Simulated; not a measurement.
Geometry optimisation, DFT PBEsol, scalar-relativistic, plane waves, PAW.

The input (input.yaml):

```yaml
crystal:
  lattice:
    - [-4.9501, -4.9501, 0.0]
    - [4.9501, -4.9501, 0.0]
    - [0.0, 0.0, 6.876]
  atoms:
    - { symbol: Si, position: [0.1973, 0.5, 0.0] }
    - { symbol: Si, position: [0.0, 0.1973, 0.25] }
    - { symbol: Si, position: [0.8027, 0.5, 0.5] }
    - { symbol: Si, position: [0.0, 0.8027, 0.75] }
    - { symbol: O, position: [0.3263, 0.5651, 0.1817] }
    - { symbol: O, position: [0.9349, 0.3263, 0.4317] }
    - { symbol: O, position: [0.6737, 0.4349, 0.6817] }
    - { symbol: O, position: [0.0651, 0.6737, 0.9317] }
    - { symbol: O, position: [0.9349, 0.6737, 0.5683] }
    - { symbol: O, position: [0.6737, 0.5651, 0.3183] }
    - { symbol: O, position: [0.0651, 0.3263, 0.0683] }
    - { symbol: O, position: [0.3263, 0.4349, 0.8183] }
    - { symbol: Si, position: [0.6973, 0.0, 0.0] }
    - { symbol: Si, position: [0.5, 0.6973, 0.25] }
    - { symbol: Si, position: [0.3027, 0.0, 0.5] }
    - { symbol: Si, position: [0.5, 0.3027, 0.75] }
    - { symbol: O, position: [0.8263, 0.0651, 0.1817] }
    - { symbol: O, position: [0.4349, 0.8263, 0.4317] }
    - { symbol: O, position: [0.1737, 0.9349, 0.6817] }
    - { symbol: O, position: [0.5651, 0.1737, 0.9317] }
    - { symbol: O, position: [0.4349, 0.1737, 0.5683] }
    - { symbol: O, position: [0.1737, 0.0651, 0.3183] }
    - { symbol: O, position: [0.5651, 0.8263, 0.0683] }
    - { symbol: O, position: [0.8263, 0.9349, 0.8183] }
    - { symbol: As, position: [-0.25077048, 0.94238389, 0.48668329], spin: 1.0 }
magnetization:
  spin_polarized: true
basis:
  ecutwfc: 420.0
kpoints:
  mp_grid: { grid: [2, 2, 2] }
hamiltonian:
  xc: pbesol
  pseudopotentials: { kind: paw, paw: { folder: soft_1 } }
scf:
  occupations: { method: fermi_dirac, width: 0.02 }
  lower_state_search: "off"
relax:
  f_tol: 0.03
  max_steps: 60
  adjacent_minimum: "off"
```

Run as:

```bash
$ dft run input.yaml --threads 4 --pin off --max-ram 10240MiB --backend cpu --events-out ev --progress --plain --runs-dir out
```

Problem. Where does it end, and by what steps?

Solution. The forces met the threshold. Limits of this set-up: PAW files made for another functional, a small cell, in which the defect meets its images. After 18 steps the energy has fallen by 2.073 eV; O18 moved furthest, 0.51 Å.

| step | energy less start (eV) | largest force component (eV/Å) | accepted |
| --- | --- | --- | --- |
| 0 | 0.0000 | 2.078 | yes |
| 1 | -0.6840 | 1.968 | yes |
| 2 | -1.3359 | 1.113 | yes |
| 3 | -1.5913 | 0.954 | yes |
| 4 | -1.9199 | 0.557 | yes |
| 5 | -1.9589 | 0.457 | yes |
| 6 | -2.0032 | 0.155 | yes |
| 7 | -2.0245 | 0.173 | yes |
| 8 | -2.0345 | 0.178 | yes |
| 9 | -2.0444 | 0.152 | yes |
| 10 | -2.0586 | 0.211 | yes |
| 11 | -2.0662 | 0.177 | yes |
| 12 | -2.0673 | 0.141 | yes |
| 13 | -2.0683 | 0.137 | yes |
| 14 | -2.0720 | 0.054 | yes |
| 15 | -2.0723 | 0.056 | yes |
| 16 | -2.0727 | 0.032 | yes |
| 17 | -2.0729 | 0.032 | yes |
| 18 | -2.0732 | 0.017 | yes |

```xyz
25
Lattice="-4.9501 -4.9501 0.0000 4.9501 -4.9501 0.0000 0.0000 0.0000 6.8760" Properties=species:S:1:pos:R:3
Si 1.450 -3.647 0.046
Si 0.872 -1.123 1.553
Si -1.638 -6.462 3.420
Si 3.979 -3.923 5.234
O 1.142 -4.458 1.389
O -3.102 -6.503 2.748
O -1.509 -5.458 4.682
O 3.032 -3.760 6.531
O -1.482 -7.968 3.999
O -0.593 -6.019 2.279
O 1.104 -2.051 0.262
O 0.581 -4.113 5.621
Si -3.373 -3.288 -0.049
Si 1.026 -6.041 1.966
Si -1.390 -1.377 3.525
Si -0.956 -4.008 5.135
O -3.791 -4.470 1.079
O 2.029 -5.856 3.287
O 4.096 -5.474 4.796
O -1.852 -3.565 6.415
O -1.135 -2.933 3.932
O -0.647 -1.149 2.089
O 1.468 -6.748 0.527
O 0.539 -8.374 5.603
As 6.057 -3.556 2.915
```

The run took 2.5 min on 4 threads of Intel(R) Xeon(R) Platinum 8375C CPU @ 2.90GHz (Ice Lake), with other jobs on the host, peak memory 1.2 GiB.
